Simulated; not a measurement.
# MgSe: a test of stability by relaxation and further scans, part 2 of 4

This session takes MgSe and sets out to break the symmetry and see whether a relaxation comes back and disturb the structure and relax it again.

DFT LDA, scalar-relativistic, plane waves, PAW. The steps go on from the part before.

### Step 8. Relaxing from there

Contents of input.yaml:

```yaml
crystal:
  lattice:
    - [5.8713201255, 0.0, 0.0]
    - [0.0, -5.8713201255, 0.0]
    - [0.0, 0.0, -5.8713201255]
  atoms:
    - { symbol: Mg, position: [0.0257333216, 1.0329317654, 1.0081449139] }
    - { symbol: Mg, position: [0.5257333216, 0.5329317654, 1.0081449139] }
    - { symbol: Mg, position: [0.5257333216, 1.0329317654, 0.5081449139] }
    - { symbol: Mg, position: [0.0257333216, 0.5329317654, 0.5081449139] }
    - { symbol: Se, position: [0.2242666784, 0.2170682346, 0.2418550861] }
    - { symbol: Se, position: [0.7242666784, 0.7170682346, 0.2418550861] }
    - { symbol: Se, position: [0.7242666784, 0.2170682346, 0.7418550861] }
    - { symbol: Se, position: [0.2242666784, 0.7170682346, 0.7418550861] }
basis:
  ecutwfc: 420
kpoints:
  mp_grid: { grid: [4, 4, 4] }
hamiltonian:
  xc: lda
scf:
  occupations: { method: gaussian, width: 0.05 }
output:
  forces: true
  stress: true
  eigenvalues: true
relax:
  adjacent_minimum: "off"
  f_tol: 0.01
  max_steps: 80
  cell: { stress_tol: 0.1 }
```

Launch:

```
> dft run input.yaml --threads 1 --pin off --max-ram 2560MiB --backend cpu --events-out ev --progress --plain --runs-dir out
```

Output:

```text
Warning: RAYON_NUM_THREADS=1 ignored (pool sized by the plan → 1); use --threads N
Engine: dft, aarch64-unknown-linux-gnu
Pseudopotentials: kind: paw
Pseudopotential: Mg, paw, valence charge 10, recommended cutoff 420 eV (normal), Mg.paw
Pseudopotential: Se, paw, valence charge 16, recommended cutoff 420 eV (normal), Se.paw
Functional definition: SPW92
  exchange = slater_x
  correlation = pw_c
Crystal: 8 atoms, lattice volume = 202.398 Å³
Basis set: ecut = 420 eV, 3911 PW (Γ)
Bands: 63, of which v1, the nominal top of the filled ones, is band 52 counted from 1 (51 counted from 0)
Symmetry: 4 space group operations
Space group: P1 (ITA 1), of the structure as read, at distance tolerance 5.9e-5 Å
k-points: 36 of 64 (time reversal used)
Non-local potential: Mg, projectors of the file, l = 0: 3, l = 1: 2, l = 2: 1
Non-local potential: Se, projectors of the file, l = 0: 2, l = 1: 2, l = 2: 3, l = 3: 1
PAW form: soft (Blöchl's): semilocal exchange-correlation on the pseudo side does not see the compensation charge
PAW frozen core: Mg, regenerated for the run's functional, and the local potential with it (the file was generated under x = pbe(κ = 0.804, μ = 0.2195149727645171), c = pbe(β = 0.06672455060314922))
PAW frozen core: Se, regenerated for the run's functional, and the local potential with it (the file was generated under x = pbe(κ = 0.804, μ = 0.2195149727645171), c = pbe(β = 0.06672455060314922))
PAW one-centre angular grid: Mg, 110 points (default); XC on 64 Gauss nodes
PAW one-centre angular grid: Se, 590 points (default); XC on 64 Gauss nodes
Initial density: superposition of atomic densities (neutral atoms: chi_scale 0, normalization atom), corrected by the library's trained network
Initial wavefunctions: pseudopotential atomic-orbital guess
Functional: x = slater, c = lda
SCF iter   1: F=—  HF=-29145.484237 eV  |F-HF|=—  |Δ(HF+E_count)|=         —  Δρ=5.47e-3  dr2=2.57e-2  ethr=1.77e-3  ⟨swp⟩=8.1  Hψ=9188  notcnv=0  defer=6
preconditioner: auto → Resta (q_TF=auto, 2.442 Å⁻¹)  ε∞=3.3  [insulator: Δε(μ)=2.037 eV  Ē_g=9.816 eV  σ=0.050 eV  W_gap=1.00  n_scr=56 (ndim 8)  ℏωp=14.8 eV  f_vac=0.102  D(μ)=0.00/eV (n_scr^D=0)  ε∞_Penn≈3.3]
SCF iter   2: F=—  HF=-29145.468815 eV  |F-HF|=—  |Δ(HF+E_count)|=   1.54e-2  Δρ=2.49e-3  dr2=7.08e-3  ethr=2.47e-5  ⟨swp⟩=2.0  Hψ=4687  notcnv=0  defer=159
SCF iter   3: F=—  HF=-29145.467023 eV  |F-HF|=—  |Δ(HF+E_count)|=   1.79e-3  Δρ=6.71e-4  dr2=7.69e-4  ethr=6.80e-6  ⟨swp⟩=2.0  Hψ=3363  notcnv=0  defer=159
SCF iter   4: F=—  HF=-29145.466977 eV  |F-HF|=—  |Δ(HF+E_count)|=   4.53e-5  Δρ=7.20e-5  dr2=9.29e-6  ethr=7.40e-7  ⟨swp⟩=2.0  Hψ=2505  notcnv=0  defer=159
SCF iter   5: F=—  HF=-29145.466985 eV  |F-HF|=—  |Δ(HF+E_count)|=   7.57e-6  Δρ=2.56e-5  dr2=1.39e-6  ethr=8.93e-9  ⟨swp⟩=2.0  Hψ=3802  notcnv=0  defer=159
SCF iter   6: F=—  HF=-29145.466985 eV  |F-HF|=—  |Δ(HF+E_count)|=   2.54e-7  Δρ=8.32e-6  dr2=1.91e-7  ethr=1.34e-9  ⟨swp⟩=2.0  Hψ=3802  notcnv=0  defer=159
SCF iter   7: F=-29145.466985 eV  HF=-29145.466985 eV  |F-HF|=9.59e-9  |Δ(HF+E_count)|=   1.11e-7  Δρ=2.23e-6  dr2=1.84e-8  ethr=9.62e-11  ⟨swp⟩=8.8  Hψ=9855  notcnv=0
SCF 1 converged in 7 iterations: F = -29145.466985 eV  dr2 = 1.84e-8
relax step   1: F+E_penalty+E_count = -29145.46698525 eV  Δ(F+E_penalty+E_count) = +0.000e0 eV  max|allowed force component| = 3.213e0 eV/Å  Δτ_max = 0.0000 Å  P = +6.839 GPa  Ω = 202.398 Å³  (7 SCF iters, dr2 threshold 1.00e-7 eV, accepted)
Crystal: 8 atoms, lattice volume = 191.556 Å³
Basis set: ecut = 420 eV, 3757 PW (Γ)
Initial density: handed on by an earlier stage of this run
Initial wavefunctions: those handed on with the density
iter 1 solved again at ethr=3.82e-4 eV; its pass at ethr=3.10e-3 eV (dr2=3.97e-1 eV) is discarded
SCF iter   1: F=—  HF=-29148.929829 eV  |F-HF|=—  |Δ(HF+E_count)|=         —  Δρ=1.66e-2  dr2=4.04e-1  ethr=3.82e-4  ⟨swp⟩=1.4  Hψ=11006  notcnv=0
preconditioner: auto → Resta (q_TF=auto, 2.464 Å⁻¹)  ε∞=3.3  [insulator: Δε(μ)=2.476 eV  Ē_g=10.081 eV  σ=0.050 eV  W_gap=1.00  n_scr=52 (ndim 8)  ℏωp=15.2 eV  f_vac=0.070  D(μ)=0.00/eV (n_scr^D=0)  ε∞_Penn≈3.3]
SCF iter   2: F=—  HF=-29148.810656 eV  |F-HF|=—  |Δ(HF+E_count)|=   1.19e-1  Δρ=8.56e-3  dr2=1.16e-1  ethr=3.82e-4  ⟨swp⟩=3.8  Hψ=3751  notcnv=0
SCF iter   3: F=—  HF=-29148.774633 eV  |F-HF|=—  |Δ(HF+E_count)|=   3.60e-2  Δρ=1.05e-3  dr2=2.61e-3  ethr=1.12e-4  ⟨swp⟩=3.1  Hψ=4636  notcnv=0
SCF iter   4: F=—  HF=-29148.769280 eV  |F-HF|=—  |Δ(HF+E_count)|=   5.35e-3  Δρ=6.12e-4  dr2=5.63e-4  ethr=2.51e-6  ⟨swp⟩=2.0  Hψ=4164  notcnv=0
SCF iter   5: F=—  HF=-29148.769213 eV  |F-HF|=—  |Δ(HF+E_count)|=   6.63e-5  Δρ=1.05e-4  dr2=1.82e-5  ethr=5.41e-7  ⟨swp⟩=2.0  Hψ=4048  notcnv=0
SCF iter   6: F=—  HF=-29148.769155 eV  |F-HF|=—  |Δ(HF+E_count)|=   5.89e-5  Δρ=3.34e-5  dr2=3.32e-6  ethr=1.75e-8  ⟨swp⟩=2.0  Hψ=4085  notcnv=0
SCF iter   7: F=-29148.769153 eV  HF=-29148.769153 eV  |F-HF|=5.52e-9  |Δ(HF+E_count)|=   1.91e-6  Δρ=5.71e-6  dr2=7.77e-8  ethr=7.69e-10  ⟨swp⟩=8.4  Hψ=11510  notcnv=0
SCF 2 converged in 7 iterations: F = -29148.769153 eV  dr2 = 7.77e-8
relax step   2: F+E_penalty+E_count = -29148.76915259 eV  Δ(F+E_penalty+E_count) = -3.302e0 eV  max|allowed force component| = 8.660e-1 eV/Å  Δτ_max = 0.1559 Å  P = +3.891 GPa  Ω = 191.556 Å³  energy of the carried Pulay correction = +1.244e-3 eV  (7 SCF iters, dr2 threshold 8.00e-7 eV, accepted)
Crystal: 8 atoms, lattice volume = 196.264 Å³
Basis set: ecut = 420 eV, 3847 PW (Γ)
iter 1 solved again at ethr=3.86e-5 eV; its pass at ethr=3.10e-3 eV (dr2=4.02e-2 eV) is discarded
SCF iter   1: F=—  HF=-29149.222964 eV  |F-HF|=—  |Δ(HF+E_count)|=         —  Δρ=5.19e-3  dr2=4.10e-2  ethr=3.86e-5  ⟨swp⟩=1.6  Hψ=10266  notcnv=0
preconditioner: auto → Resta (q_TF=auto, 2.454 Å⁻¹)  ε∞=3.2  [insulator: Δε(μ)=2.524 eV  Ē_g=10.030 eV  σ=0.050 eV  W_gap=1.00  n_scr=56 (ndim 8)  ℏωp=15.0 eV  f_vac=0.095  D(μ)=0.00/eV (n_scr^D=0)  ε∞_Penn≈3.2]
SCF iter   2: F=—  HF=-29149.211064 eV  |F-HF|=—  |Δ(HF+E_count)|=   1.19e-2  Δρ=2.74e-3  dr2=1.23e-2  ethr=3.86e-5  ⟨swp⟩=2.0  Hψ=2447  notcnv=0
SCF iter   3: F=—  HF=-29149.207267 eV  |F-HF|=—  |Δ(HF+E_count)|=   3.80e-3  Δρ=2.51e-4  dr2=1.04e-4  ethr=1.19e-5  ⟨swp⟩=2.1  Hψ=3611  notcnv=0
SCF iter   4: F=—  HF=-29149.207266 eV  |F-HF|=—  |Δ(HF+E_count)|=   1.21e-6  Δρ=1.02e-4  dr2=3.16e-5  ethr=1.00e-7  ⟨swp⟩=2.0  Hψ=4028  notcnv=0
SCF iter   5: F=—  HF=-29149.207231 eV  |F-HF|=—  |Δ(HF+E_count)|=   3.43e-5  Δρ=4.27e-5  dr2=5.24e-6  ethr=3.04e-8  ⟨swp⟩=2.0  Hψ=3996  notcnv=0
SCF iter   6: F=-29149.207232 eV  HF=-29149.207232 eV  |F-HF|=5.73e-8  |Δ(HF+E_count)|=   3.70e-7  Δρ=8.35e-6  dr2=1.80e-7  ethr=7.69e-10  ⟨swp⟩=4.4  Hψ=10813  notcnv=0
SCF 3 converged in 6 iterations: F = -29149.207232 eV  dr2 = 1.80e-7
relax step   3: F+E_penalty+E_count = -29149.20723158 eV  Δ(F+E_penalty+E_count) = -4.381e-1 eV  max|allowed force component| = 4.057e-1 eV/Å  Δτ_max = 0.0468 Å  P = +1.789 GPa  Ω = 196.264 Å³  energy of the carried Pulay correction = +6.957e-4 eV  (6 SCF iters, dr2 threshold 8.00e-7 eV, accepted)
Crystal: 8 atoms, lattice volume = 201.861 Å³
Basis set: ecut = 420 eV, 3901 PW (Γ)
iter 1 solved again at ethr=3.42e-5 eV; its pass at ethr=3.10e-3 eV (dr2=3.55e-2 eV) is discarded
SCF iter   1: F=—  HF=-29149.358772 eV  |F-HF|=—  |Δ(HF+E_count)|=         —  Δρ=5.40e-3  dr2=3.54e-2  ethr=3.42e-5  ⟨swp⟩=1.3  Hψ=9961  notcnv=0
preconditioner: auto → Resta (q_TF=auto, 2.443 Å⁻¹)  ε∞=3.2  [insulator: Δε(μ)=2.527 eV  Ē_g=9.927 eV  σ=0.050 eV  W_gap=1.00  n_scr=56 (ndim 8)  ℏωp=14.8 eV  f_vac=0.106  D(μ)=0.00/eV (n_scr^D=0)  ε∞_Penn≈3.2]
SCF iter   2: F=—  HF=-29149.349981 eV  |F-HF|=—  |Δ(HF+E_count)|=   8.79e-3  Δρ=2.83e-3  dr2=1.09e-2  ethr=3.40e-5  ⟨swp⟩=1.9  Hψ=2489  notcnv=0
SCF iter   3: F=—  HF=-29149.347410 eV  |F-HF|=—  |Δ(HF+E_count)|=   2.57e-3  Δρ=2.68e-4  dr2=1.45e-4  ethr=1.05e-5  ⟨swp⟩=2.0  Hψ=3608  notcnv=0
SCF iter   4: F=—  HF=-29149.347427 eV  |F-HF|=—  |Δ(HF+E_count)|=   1.70e-5  Δρ=6.73e-5  dr2=1.42e-5  ethr=1.40e-7  ⟨swp⟩=2.0  Hψ=3994  notcnv=0
SCF iter   5: F=—  HF=-29149.347424 eV  |F-HF|=—  |Δ(HF+E_count)|=   3.25e-6  Δρ=2.78e-5  dr2=2.18e-6  ethr=1.37e-8  ⟨swp⟩=2.0  Hψ=3996  notcnv=0
SCF iter   6: F=-29149.347423 eV  HF=-29149.347423 eV  |F-HF|=5.08e-8  |Δ(HF+E_count)|=   1.13e-6  Δρ=8.25e-6  dr2=1.49e-7  ethr=7.69e-10  ⟨swp⟩=6.5  Hψ=9564  notcnv=0
SCF 4 converged in 6 iterations: F = -29149.347423 eV  dr2 = 1.49e-7
relax step   4: F+E_penalty+E_count = -29149.34742308 eV  Δ(F+E_penalty+E_count) = -1.402e-1 eV  max|allowed force component| = 4.536e-3 eV/Å  Δτ_max = 0.0506 Å  P = +0.144 GPa  Ω = 201.861 Å³  energy of the carried Pulay correction = +6.008e-5 eV  (6 SCF iters, dr2 threshold 8.00e-7 eV, accepted)
Crystal: 8 atoms, lattice volume = 202.443 Å³
iter 1 solved again at ethr=1.88e-7 eV; its pass at ethr=3.10e-3 eV (dr2=1.95e-4 eV) is discarded
SCF iter   1: F=—  HF=-29149.348268 eV  |F-HF|=—  |Δ(HF+E_count)|=         —  Δρ=3.93e-4  dr2=2.34e-4  ethr=1.88e-7  ⟨swp⟩=3.2  Hψ=10835  notcnv=0
preconditioner: auto → Resta (q_TF=auto, 2.442 Å⁻¹)  ε∞=3.2  [insulator: Δε(μ)=2.544 eV  Ē_g=9.917 eV  σ=0.050 eV  W_gap=1.00  n_scr=56 (ndim 8)  ℏωp=14.8 eV  f_vac=0.102  D(μ)=0.00/eV (n_scr^D=0)  ε∞_Penn≈3.2]
SCF iter   2: F=—  HF=-29149.348226 eV  |F-HF|=—  |Δ(HF+E_count)|=   4.11e-5  Δρ=2.13e-4  dr2=7.74e-5  ethr=1.88e-7  ⟨swp⟩=1.1  Hψ=2273  notcnv=0
SCF iter   3: F=—  HF=-29149.348218 eV  |F-HF|=—  |Δ(HF+E_count)|=   8.80e-6  Δρ=2.95e-5  dr2=2.70e-6  ethr=7.44e-8  ⟨swp⟩=2.0  Hψ=2818  notcnv=0
SCF iter   4: F=-29149.348218 eV  HF=-29149.348218 eV  |F-HF|=4.73e-8  |Δ(HF+E_count)|=   2.04e-7  Δρ=7.44e-6  dr2=9.65e-8  ethr=2.18e-10  ⟨swp⟩=4.1  Hψ=9517  notcnv=0
SCF 5 converged in 4 iterations: F = -29149.348218 eV  dr2 = 9.65e-8
relax step   5: F+E_penalty+E_count = -29149.34821777 eV  Δ(F+E_penalty+E_count) = -7.947e-4 eV  max|allowed force component| = 3.335e-4 eV/Å  Δτ_max = 0.0029 Å  P = -0.003 GPa  Ω = 202.443 Å³  energy of the carried Pulay correction = -5.012e-6 eV  (4 SCF iters, dr2 threshold 2.26e-7 eV, accepted)
Initial wavefunctions: pseudopotential atomic-orbital guess (no wavefunctions were taken with the density)
iter 1 solved again at ethr=7.06e-8 eV; its pass at ethr=3.10e-3 eV (dr2=7.34e-5 eV) is discarded
SCF iter   1: F=—  HF=-29149.348223 eV  |F-HF|=—  |Δ(HF+E_count)|=         —  Δρ=7.71e-6  dr2=9.84e-8  ethr=7.06e-8  ⟨swp⟩=3.4  Hψ=14466  notcnv=0
preconditioner: auto → Resta (q_TF=auto, 2.442 Å⁻¹)  ε∞=3.2  [insulator: Δε(μ)=2.545 eV  Ē_g=9.917 eV  σ=0.050 eV  W_gap=1.00  n_scr=56 (ndim 8)  ℏωp=14.8 eV  f_vac=0.101  D(μ)=0.00/eV (n_scr^D=0)  ε∞_Penn≈3.2]
SCF iter   2: F=—  HF=-29149.348221 eV  |F-HF|=—  |Δ(HF+E_count)|=   2.69e-6  Δρ=3.75e-6  dr2=3.62e-8  ethr=9.46e-11  ⟨swp⟩=2.5  Hψ=4173  notcnv=0
SCF iter   3: F=—  HF=-29149.348221 eV  |F-HF|=—  |Δ(HF+E_count)|=   7.52e-9  Δρ=1.40e-6  dr2=6.16e-9  ethr=3.49e-11  ⟨swp⟩=2.6  Hψ=4201  notcnv=0
SCF iter   4: F=-29149.348221 eV  HF=-29149.348221 eV  |F-HF|=3.64e-12  |Δ(HF+E_count)|=   2.19e-9  Δρ=1.81e-7  dr2=8.93e-11  ethr=1.00e-12  ⟨swp⟩=5.1  Hψ=9674  notcnv=0
SCF 6 converged in 4 iterations: F = -29149.348221 eV  dr2 = 8.93e-11
relax step   6: F+E_penalty+E_count = -29149.34822062 eV  Δ(F+E_penalty+E_count) = -2.848e-6 eV  max|allowed force component| = 3.442e-4 eV/Å  Δτ_max = 0.0000 Å  P = -0.005 GPa  Ω = 202.443 Å³  stress off target by 1.06e-2 GPa  SCF on the basis re-selected at this cell (its energy is not comparable with the rows above)  (4 SCF iters)
basis re-selected at this cell: Δ(F+E_penalty+E_count) = -2.848e-6 eV, ΔP = -0.002 GPa vs the last step (what re-selecting the basis moved, of the pressure what is left beyond the Pulay correction that the steps carried, after the strain that the cell walked since its last selection, with what the two solves' SCF thresholds leave and, on support functions, any second-order correction that the steps lacked; it is no measure of the basis error at this ecutwfc). This SCF's stress stands 1.06e-2 GPa from its target on what of the cell is left free (relax.cell.stress_tol is 1.00e-1 GPa) and its largest allowed force component is 3.44e-4 eV/Å (relax.f_tol is 1.00e-2 eV/Å): within both
SCF converged after 4 iterations
Free energy (F): -29149.348221 eV
Harris-Foulkes:  -29149.348221 eV  (|F-HF|=3.64e-12)
Internal energy: -29149.348221 eV  (E = F + TS)
E sigma→0 (E₀):  -29149.348221 eV
Fermi energy:    5.548293 eV
--- Per-component energies (eV) ---
  E_band       = -3083.677898
  E_kinetic    = 789.079351
  E_local      = -17475.525474  (includes V_loc(G=0)·N_el)
  E_nonlocal   = -1975.624659
  E_hartree    = 7691.295926
  E_xc         = -533.886951
  E_vxc        = -549.395675  (∫ρ·V_xc dr)
  E_paw        = -8389.976706  (= ΣΔE_a)
  E_vpaw       = 745.198574  (= ΣTr[D̂ρ^β])
  E_aug_tail   = -0.002414  (compensation charges beyond the density's cutoff)
  E_ewald      = -9264.178659
  E_core_change = 9.471366  (= ΣΔE_core)
  E_smearing   = -0.000000  (= −TS)
  E_closure    = 0.000000  (closes the sum)
  Σ components = -29149.348221   (vs F -29149.348221, Δ=0.00e0)
--- Forces (eV/Å), atoms counted from 1 ---
  atom   1  Mg    -0.00015609     0.00010499     0.00034367
  atom   2  Mg    -0.00015609     0.00010499     0.00034367
  atom   3  Mg    -0.00015609     0.00010499     0.00034367
  atom   4  Mg    -0.00015609     0.00010499     0.00034367
  atom   5  Se     0.00015520    -0.00010395    -0.00034475
  atom   6  Se     0.00015520    -0.00010395    -0.00034475
  atom   7  Se     0.00015520    -0.00010395    -0.00034475
  atom   8  Se     0.00015520    -0.00010395    -0.00034475
  max |Σ_I F_I| component: 4.29e-6 eV/Å
--- Stress (GPa, compression-positive) ---
       -0.005597      -0.002857       0.001446
       -0.002857       0.001838      -0.000689
        0.001446      -0.000689      -0.010180
  P = ⅓ Tr σ = -0.0046 GPa (-0.046 kbar)
--- Band table (eV; the first three rows and the last of 36) ---
  k-point 0: bands = ["-69.3011", "-69.3010", "-69.3010", "-69.3010", "-41.4637", "-41.4636", "-41.4636", "-41.4633", "-41.4633", "-41.4633", "-41.4633", "-41.4632", "-41.4632", "-41.4632", "-41.4632", "-41.4632", "-41.4587", "-41.4587", "-41.4586", "-41.4586", "-41.4586", "-41.4585", "-41.4585", "-41.4585", "-36.7304", "-36.7303", "-36.7302", "-36.7290", "-36.7290", "-36.7290", "-36.7289", "-36.7289", "-36.7289", "-36.7281", "-36.7281", "-36.7280", "-7.5266", "-6.7178", "-6.7174", "-6.7168", "1.1775", "1.1787", "1.1808", "3.1011", "3.1019", "3.1033", "3.1040", "3.1047", "3.1052", "4.2734", "4.2742", "4.2754", "6.8208", "7.5094", "7.5104", "7.5109", "9.0592", "9.0625", "9.0644", "11.3715", "11.3718", "11.3730", "14.6318"]
  k-point 1: bands = ["-69.3011", "-69.3010", "-69.3010", "-69.3010", "-41.4636", "-41.4636", "-41.4635", "-41.4634", "-41.4634", "-41.4633", "-41.4633", "-41.4633", "-41.4632", "-41.4632", "-41.4632", "-41.4632", "-41.4587", "-41.4587", "-41.4587", "-41.4586", "-41.4586", "-41.4585", "-41.4585", "-41.4585", "-36.7302", "-36.7302", "-36.7299", "-36.7291", "-36.7291", "-36.7289", "-36.7289", "-36.7289", "-36.7288", "-36.7283", "-36.7283", "-36.7282", "-7.4212", "-6.8517", "-6.7140", "-6.7136", "1.3569", "1.3589", "1.4689", "2.7426", "2.7445", "2.9289", "2.9304", "3.2450", "3.2455", "3.4331", "4.0618", "4.0628", "7.8815", "7.9482", "8.2384", "8.2398", "9.2987", "9.8333", "9.8367", "10.7675", "11.8353", "11.8372", "12.9791"]
  k-point 2: bands = ["-69.3010", "-69.3010", "-69.3010", "-69.3010", "-41.4635", "-41.4635", "-41.4634", "-41.4634", "-41.4634", "-41.4634", "-41.4634", "-41.4634", "-41.4632", "-41.4632", "-41.4632", "-41.4632", "-41.4587", "-41.4587", "-41.4586", "-41.4586", "-41.4586", "-41.4586", "-41.4585", "-41.4585", "-36.7301", "-36.7301", "-36.7293", "-36.7293", "-36.7291", "-36.7291", "-36.7289", "-36.7289", "-36.7286", "-36.7286", "-36.7285", "-36.7285", "-7.1504", "-7.1504", "-6.7104", "-6.7104", "1.6763", "1.6763", "2.2653", "2.2653", "2.2765", "2.2765", "2.7789", "2.7789", "3.6191", "3.6191", "3.6196", "3.6196", "8.7884", "8.7884", "9.3624", "9.3624", "9.8796", "9.8796", "11.4953", "11.4953", "11.7782", "11.7782", "11.8995"]
  k-point 35: bands = ["-69.3010", "-69.3010", "-69.3010", "-69.3010", "-41.4635", "-41.4635", "-41.4635", "-41.4635", "-41.4634", "-41.4634", "-41.4634", "-41.4634", "-41.4632", "-41.4632", "-41.4632", "-41.4632", "-41.4586", "-41.4586", "-41.4586", "-41.4586", "-41.4585", "-41.4585", "-41.4585", "-41.4585", "-36.7303", "-36.7303", "-36.7303", "-36.7303", "-36.7285", "-36.7285", "-36.7285", "-36.7285", "-36.7284", "-36.7284", "-36.7284", "-36.7284", "-6.9167", "-6.9167", "-6.9167", "-6.9165", "0.8842", "0.8843", "0.8843", "0.8845", "3.8888", "3.8891", "3.8894", "3.8895", "3.8921", "3.8924", "3.8925", "3.8926", "8.4189", "8.4195", "8.4196", "8.4196", "11.1494", "11.1497", "11.1501", "11.1504", "11.1549", "11.1554", "11.1557"]
--- Relaxed structure (5 steps of the walk, 5 accepted, 1 SCFs on fresh bases) ---
  F+E_penalty+E_count = -29149.34822062 eV   max|allowed force component| = 3.442e-4 eV/Å   (the final SCF, on the basis selected at the relaxed cell)
  cell:  # Å, volume = 202.4434 Å³
    - [5.8720852650345305, 0.00019994089259332305, -0.00023023326426795804]
    - [-0.00019994089259332305, -5.869549753071611, -0.00015877657324887742]
    - [0.00023023326426795804, -0.00015877657324887742, -5.873628124226111]
  atoms:
    - { symbol: Mg, position: [7.865216823743327e-6, 1.0000094654402771, 0.9999987563985037] }
    - { symbol: Mg, position: [0.5000078652168238, 0.5000094654402772, 0.9999987563985037] }
    - { symbol: Mg, position: [0.5000078652168238, 1.0000094654402774, 0.49999875639850366] }
    - { symbol: Mg, position: [7.865216823743337e-6, 0.5000094654402772, 0.4999987563985037] }
    - { symbol: Se, position: [0.24999213478317633, 0.24999053455972303, 0.2500012436014963] }
    - { symbol: Se, position: [0.7499921347831766, 0.7499905345597231, 0.2500012436014963] }
    - { symbol: Se, position: [0.7499921347831765, 0.249990534559723, 0.7500012436014962] }
    - { symbol: Se, position: [0.24999213478317633, 0.7499905345597233, 0.7500012436014962] }
```

It took 4.3 min on 1 thread of Arm Neoverse V1, shared host; peak memory 0.58 GiB.

The steps of the relaxation:

```csv
step,E - E(step 1) (eV/cell),largest force component (eV/Å),pressure (GPa),volume (Å³)
1,0.0000,3.2127,6.84,202.40
2,-3.3022,0.8660,3.89,191.56
3,-3.7402,0.4057,1.79,196.26
4,-3.8804,0.0045,0.14,201.86
5,-3.8812,0.0003,0.00,202.44
6,-3.8812,0.0003,0.00,202.44
```

Step 1 is the start. Step 6 repeats the geometry before it on a plane-wave basis chosen anew for that cell, so its energy need not be comparable with the rows above.

|  | before | after | change |
| --- | --- | --- | --- |
| a (Å) | 5.871 | 5.872 | 0.0 % |
| b (Å) | 5.871 | 5.870 | 0.0 % |
| c (Å) | 5.871 | 5.874 | 0.0 % |
| volume (Å³/atom) | 25.30 | 25.31 | 0.0 % |
| shortest distance (Å) | 2.100 | 2.542 | +21.1 % |
| space group (0.01 Å) | P1 | F-43m | changed |

### Step 9. Breaking the symmetry

Atom 6 moved 1.20 Å. Displacements in the unstrained cell, with the mean shift removed:

| atom | ux (Å) | uy (Å) | uz (Å) |
| --- | --- | --- | --- |
| Mg1 | -0.049 | 0.014 | 0.141 |
| Mg2 | -0.049 | 0.014 | 0.141 |
| Mg3 | -0.049 | 0.014 | 0.141 |
| Mg4 | -0.049 | 0.014 | 0.141 |
| Se5 | -0.049 | 0.014 | 0.141 |
| Se6 | 0.344 | -0.095 | -0.987 |
| Se7 | -0.049 | 0.014 | 0.141 |
| Se8 | -0.049 | 0.014 | 0.141 |

(Continued in part 3 of 4.)
